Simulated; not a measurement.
# AlAsH+ (singlet): the correlation ladder, cc-pVDZ, part 2 of 2

Gaussian basis; cc-pVDZ, core rule «outside noble gas», up to 19 orbitals frozen. Earlier steps stand in the parts before.

## 9. CASSCF and MRCISD+Q, 8 electrons in 9 orbitals

Contents of in.yaml:

```yaml
crystal:
  periodic: [false, false, false]
  atoms:
    - {symbol: Al, position_ang: [0.000000, 0.000000, -0.218333]}
    - {symbol: As, position_ang: [0.000000, 0.000000, 2.020067]}
    - {symbol: H, position_ang: [0.000000, 0.000000, -1.801733]}
basis:
  gaussian: {orbitals: cc-pVDZ}
total_charge: 1
correlation: {method: fic_mrcisd_q, electrons: outside_noble_gas, active_space: {window: {electrons: 8, orbitals: 9}, shells: [{species: Al, l: s, shell: 3}, {species: Al, l: p, shell: 3}, {species: As, l: s, shell: 4}, {species: As, l: p, shell: 4}, {species: H, l: s, shell: 1}]}}
```

The run is started by

```sh
> dft run in.yaml --threads 1 --pin off --events-out ev --progress --plain --max-ram 2393MiB
```

Log, cut to the lines that bear on the results:

```text
Functional definition: HF
  name "HF"
  cite "Fock, Z. Phys. 61, 126 (1930) doi:10.1007/BF01340294"
  parent pbe
[...]
938 factors; integrals over basis functions are off by at most 1.6e-7 eV
[...]
mean field -67384.63876438 eV, -2476.3397996423 hartree, gradient 2.9e-6 eV, S^2 0.000000; 2 other end points of the search recorded, 0 dependent functions left out; unrestricted orbitals would lower it
reference -67384.63876438 eV, -2476.3397996423 hartree; 23, 23 occupied and 27, 27 virtual orbitals, 938 factors
state -67386.76249094 eV, -2476.4178451540 hartree
contracted CI cycle   1: correlation 0.00000000 eV, 0.0000000000 hartree, residual 1.01e1 eV
contracted CI cycle   2: correlation -2.14658323 eV, -0.0788854786 hartree, residual 2.27e0 eV
contracted CI cycle   3: correlation -2.25114549 eV, -0.0827280710 hartree, residual 5.12e-1 eV
[...]
contracted CI cycle   8: correlation -2.25722800 eV, -0.0829515989 hartree, residual 7.56e-4 eV
contracted CI cycle   1: correlation 0.00000000 eV, 0.0000000000 hartree, residual 1.01e1 eV
contracted CI cycle   2: correlation -2.14658323 eV, -0.0788854786 hartree, residual 2.27e0 eV
contracted CI cycle   3: correlation -2.25114549 eV, -0.0827280710 hartree, residual 5.12e-1 eV
contracted CI cycle   4: correlation -2.25680827 eV, -0.0829361743 hartree, residual 1.38e-1 eV
contracted CI cycle   5: correlation -2.25720199 eV, -0.0829506431 hartree, residual 3.53e-2 eV
contracted CI cycle   6: correlation -2.25722604 eV, -0.0829515271 hartree, residual 9.96e-3 eV
contracted CI cycle   7: correlation -2.25722786 eV, -0.0829515938 hartree, residual 2.62e-3 eV
contracted CI cycle   8: correlation -2.25722800 eV, -0.0829515989 hartree, residual 7.56e-4 eV
state -67386.76249094 eV, -2476.4178451540 hartree; corrected -67389.14934886 eV, -2476.5055605646 hartree
Total energy: -67389.14934886 eV, -2476.5055605646 hartree
Checks for a lower state left out: starts, orbital_swaps
```

Run time: 13 s. Hardware: 1 thread of Arm Neoverse V1, shared host; peak memory 0.34 GiB.

From the report: 3,880 determinants; active occupations 1.99, 1.97, 1.95, 0.99, 0.99, 0.04, 0.03, 0.03, 0.02.

## 10. CASSCF and MRCISD+Q(relaxed), 8 electrons in 9 orbitals

Contents of in.yaml:

```yaml
crystal:
  periodic: [false, false, false]
  atoms:
    - {symbol: Al, position_ang: [0.000000, 0.000000, -0.218333]}
    - {symbol: As, position_ang: [0.000000, 0.000000, 2.020067]}
    - {symbol: H, position_ang: [0.000000, 0.000000, -1.801733]}
basis:
  gaussian: {orbitals: cc-pVDZ}
total_charge: 1
correlation: {method: fic_mrcisd_q_relaxed, electrons: outside_noble_gas, active_space: {window: {electrons: 8, orbitals: 9}, shells: [{species: Al, l: s, shell: 3}, {species: Al, l: p, shell: 3}, {species: As, l: s, shell: 4}, {species: As, l: p, shell: 4}, {species: H, l: s, shell: 1}]}}
```

Launched as before.

Log, cut to the lines that bear on the results:

```text
Functional definition: HF
  name "HF"
  cite "Fock, Z. Phys. 61, 126 (1930) doi:10.1007/BF01340294"
  parent pbe
[...]
938 factors; integrals over basis functions are off by at most 1.6e-7 eV
[...]
mean field -67384.63876438 eV, -2476.3397996423 hartree, gradient 2.9e-6 eV, S^2 0.000000; 2 other end points of the search recorded, 0 dependent functions left out; unrestricted orbitals would lower it
reference -67384.63876438 eV, -2476.3397996423 hartree; 23, 23 occupied and 27, 27 virtual orbitals, 938 factors
state -67386.76249094 eV, -2476.4178451540 hartree
contracted CI cycle   1: correlation 0.00000000 eV, 0.0000000000 hartree, residual 1.01e1 eV
contracted CI cycle   2: correlation -2.14658323 eV, -0.0788854786 hartree, residual 2.38e0 eV
contracted CI cycle   3: correlation -2.26214865 eV, -0.0831324295 hartree, residual 7.23e-1 eV
[...]
contracted CI cycle   4: correlation -2.27343544 eV, -0.0835472115 hartree, residual 3.25e-1 eV
contracted CI cycle   5: correlation -2.27583971 eV, -0.0836355666 hartree, residual 1.47e-1 eV
contracted CI cycle   6: correlation -2.27631921 eV, -0.0836531881 hartree, residual 7.04e-2 eV
contracted CI cycle   7: correlation -2.27641427 eV, -0.0836566816 hartree, residual 3.70e-2 eV
contracted CI cycle   8: correlation -2.27643786 eV, -0.0836575483 hartree, residual 1.62e-2 eV
contracted CI cycle   9: correlation -2.27644312 eV, -0.0836577417 hartree, residual 6.83e-3 eV
contracted CI cycle  10: correlation -2.27644409 eV, -0.0836577775 hartree, residual 3.01e-3 eV
contracted CI cycle  11: correlation -2.27644430 eV, -0.0836577849 hartree, residual 1.43e-3 eV
contracted CI cycle  12: correlation -2.27644435 eV, -0.0836577867 hartree, residual 7.21e-4 eV
state -67386.76249094 eV, -2476.4178451540 hartree; corrected -67389.17285016 eV, -2476.5064242215 hartree
Total energy: -67389.17285016 eV, -2476.5064242215 hartree
Checks for a lower state left out: starts, orbital_swaps
```

Wall time 15 s (1 thread of Arm Neoverse V1, shared host); peak memory 0.35 GiB.

From the report: 3,880 determinants; active occupations 1.99, 1.97, 1.95, 0.99, 0.99, 0.04, 0.03, 0.03, 0.02.

## 11. CASSCF and NEVPT2, 8 electrons in 9 orbitals

Contents of in.yaml:

```yaml
crystal:
  periodic: [false, false, false]
  atoms:
    - {symbol: Al, position_ang: [0.000000, 0.000000, -0.218333]}
    - {symbol: As, position_ang: [0.000000, 0.000000, 2.020067]}
    - {symbol: H, position_ang: [0.000000, 0.000000, -1.801733]}
basis:
  gaussian: {orbitals: cc-pVDZ}
total_charge: 1
correlation: {method: sc_nevpt2, electrons: outside_noble_gas, active_space: {window: {electrons: 8, orbitals: 9}, shells: [{species: Al, l: s, shell: 3}, {species: Al, l: p, shell: 3}, {species: As, l: s, shell: 4}, {species: As, l: p, shell: 4}, {species: H, l: s, shell: 1}]}}
```

Launched as before.

Log:

```text
Functional definition: HF
  name "HF"
  cite "Fock, Z. Phys. 61, 126 (1930) doi:10.1007/BF01340294"
  parent pbe
  exchange = exact_x
  correlation = 0
938 factors; integrals over basis functions are off by at most 1.6e-7 eV
mean field evaluation 1: about -67384.1690 eV, gradient 9.6e0 eV
mean field evaluation 2: about -67384.1697 eV, gradient 9.6e0 eV
mean field evaluation 4: about -67384.6309 eV, gradient 9.5e-1 eV
mean field evaluation 8: about -67384.6388 eV, gradient 9.8e-4 eV
mean field evaluation 16: about -67384.6388 eV, gradient 2.7e-4 eV
mean field -67384.63876438 eV, -2476.3397996423 hartree, gradient 2.9e-6 eV, S^2 0.000000; 2 other end points of the search recorded, 0 dependent functions left out; unrestricted orbitals would lower it
reference -67384.63876438 eV, -2476.3397996423 hartree; 23, 23 occupied and 27, 27 virtual orbitals, 938 factors
state -67386.76249094 eV, -2476.4178451540 hartree
state -67386.76249094 eV, -2476.4178451540 hartree; corrected -67388.51336034 eV, -2476.4821884174 hartree
Total energy: -67388.51336034 eV, -2476.4821884174 hartree
Checks for a lower state left out: starts, orbital_swaps
```

It took 9.5 s on 1 thread of Arm Neoverse V1, shared host.

From the report: 3,880 determinants; active occupations 1.99, 1.97, 1.95, 0.99, 0.99, 0.04, 0.03, 0.03, 0.02.

## 12. How many determinants matter

Natural occupations of the CASSCF valence state about the gap (report; correlated orbitals 1 to 9): 1.987, 1.971, 1.946, 0.994, 0.994, 0.041, 0.025, 0.025, 0.017. The count of effectively unpaired electrons, Σ n²(2 − n)², is 2.03; a single determinant of this spin has 0.

## 13. All levels against the top one

No level here is safe as a reference; RCCSDT(Q) serves as a yardstick only. Rows without a time are mean-field rows or come out of runs for another level: lower rungs of the coupled-cluster runs, CASSCF and MRCISD of the multireference runs, or the Hartree-Fock search. The times of RCCSD(T), UCCSD(T) include forces.

Differences are taken before rounding.

```
                   method  energy from the lowest RHF (kJ/mol)  from RCCSDT(Q) (kJ/mol)   time
                      RHF                                  0.0                   +435.5       
                      UHF                               -118.7                   +316.9       
                     RMP2                               -310.4                   +125.2       
                     UMP2                               -391.8                    +43.7       
                     CISD                               -369.4                    +66.2  1.5 s
                    RCCSD                               -399.6                    +35.9       
                    UCCSD                               -475.5                    -40.0       
                 RCCSD(T)                               -414.9                    +20.7  2.4 s
                 UCCSD(T)                               -492.2                    -56.7   10 s
                  BCCD(T)                               -414.7                    +20.8  1.8 s
                   RCCSDT                               -430.5                     +5.0       
                   UCCSDT                               -516.7                    -81.2       
                RCCSDT(Q)                               -435.5                        0    4 s
                UCCSDT(Q)                               -522.7                    -87.2   16 s
           CASSCF valence                               -204.9                   +230.6       
           NEVPT2 valence                               -373.8                    +61.7  9.5 s
           MRCISD valence                               -422.7                    +12.8       
         MRCISD+Q valence                               -435.2                     +0.3   13 s
MRCISD+Q(relaxed) valence                               -437.5                     -1.9   15 s
```

Among the levels timed on like hardware and quicker than the yardstick, those that no quicker one beats, quickest first: CISD (1.5 s, +66.2 kJ/mol); BCCD(T) (1.8 s, +20.8 kJ/mol); RCCSD(T) (2.4 s, +20.7 kJ/mol).

The program flags UCCSD(T), RCCSDT(Q), UCCSDT(Q) as in doubt (see the logs), so the zero of the table is itself unsure.

## 14. Summary of results

What follows sums up all 2 parts.

| quantity | value |
| --- | --- |
| RCCSDT(Q) from the RHF energy | -4.5139 eV |
| RMP2 from RCCSDT(Q) | +125.2 kJ/mol |
| UMP2 from RCCSDT(Q) | +43.7 kJ/mol |
| RCCSD from RCCSDT(Q) | +35.9 kJ/mol |
| RCCSD(T) from RCCSDT(Q) | +20.7 kJ/mol |
| UCCSD(T) from RCCSDT(Q) | -56.7 kJ/mol |
| UCCSDT(Q) from RCCSDT(Q) | -87.2 kJ/mol |
| NEVPT2 valence from RCCSDT(Q) | +61.7 kJ/mol |
| MRCISD+Q valence from RCCSDT(Q) | +0.3 kJ/mol |
| MRCISD+Q(relaxed) valence from RCCSDT(Q) | -1.9 kJ/mol |
| T1 diagnostic | 0.018 |
| effectively unpaired electrons | 2.03 |

RCCSD(T) lands +20.7 kJ/mol from the yardstick (4.7 % of the correlation energy). CCSD(T) misses by +20.7 kJ/mol on the restricted determinant and by -56.7 kJ/mol on the unrestricted one; the two need not hold the same state or core. The occupations show strong static correlation (2.0 unpaired electrons where one determinant has 0). Warnings: restricted reference is unstable; spin contamination.

The restricted and unrestricted ladders end 0.90 eV apart at CCSDT(Q), which points to two states or an unsound top rung; rows of one don't measure the error of the other.
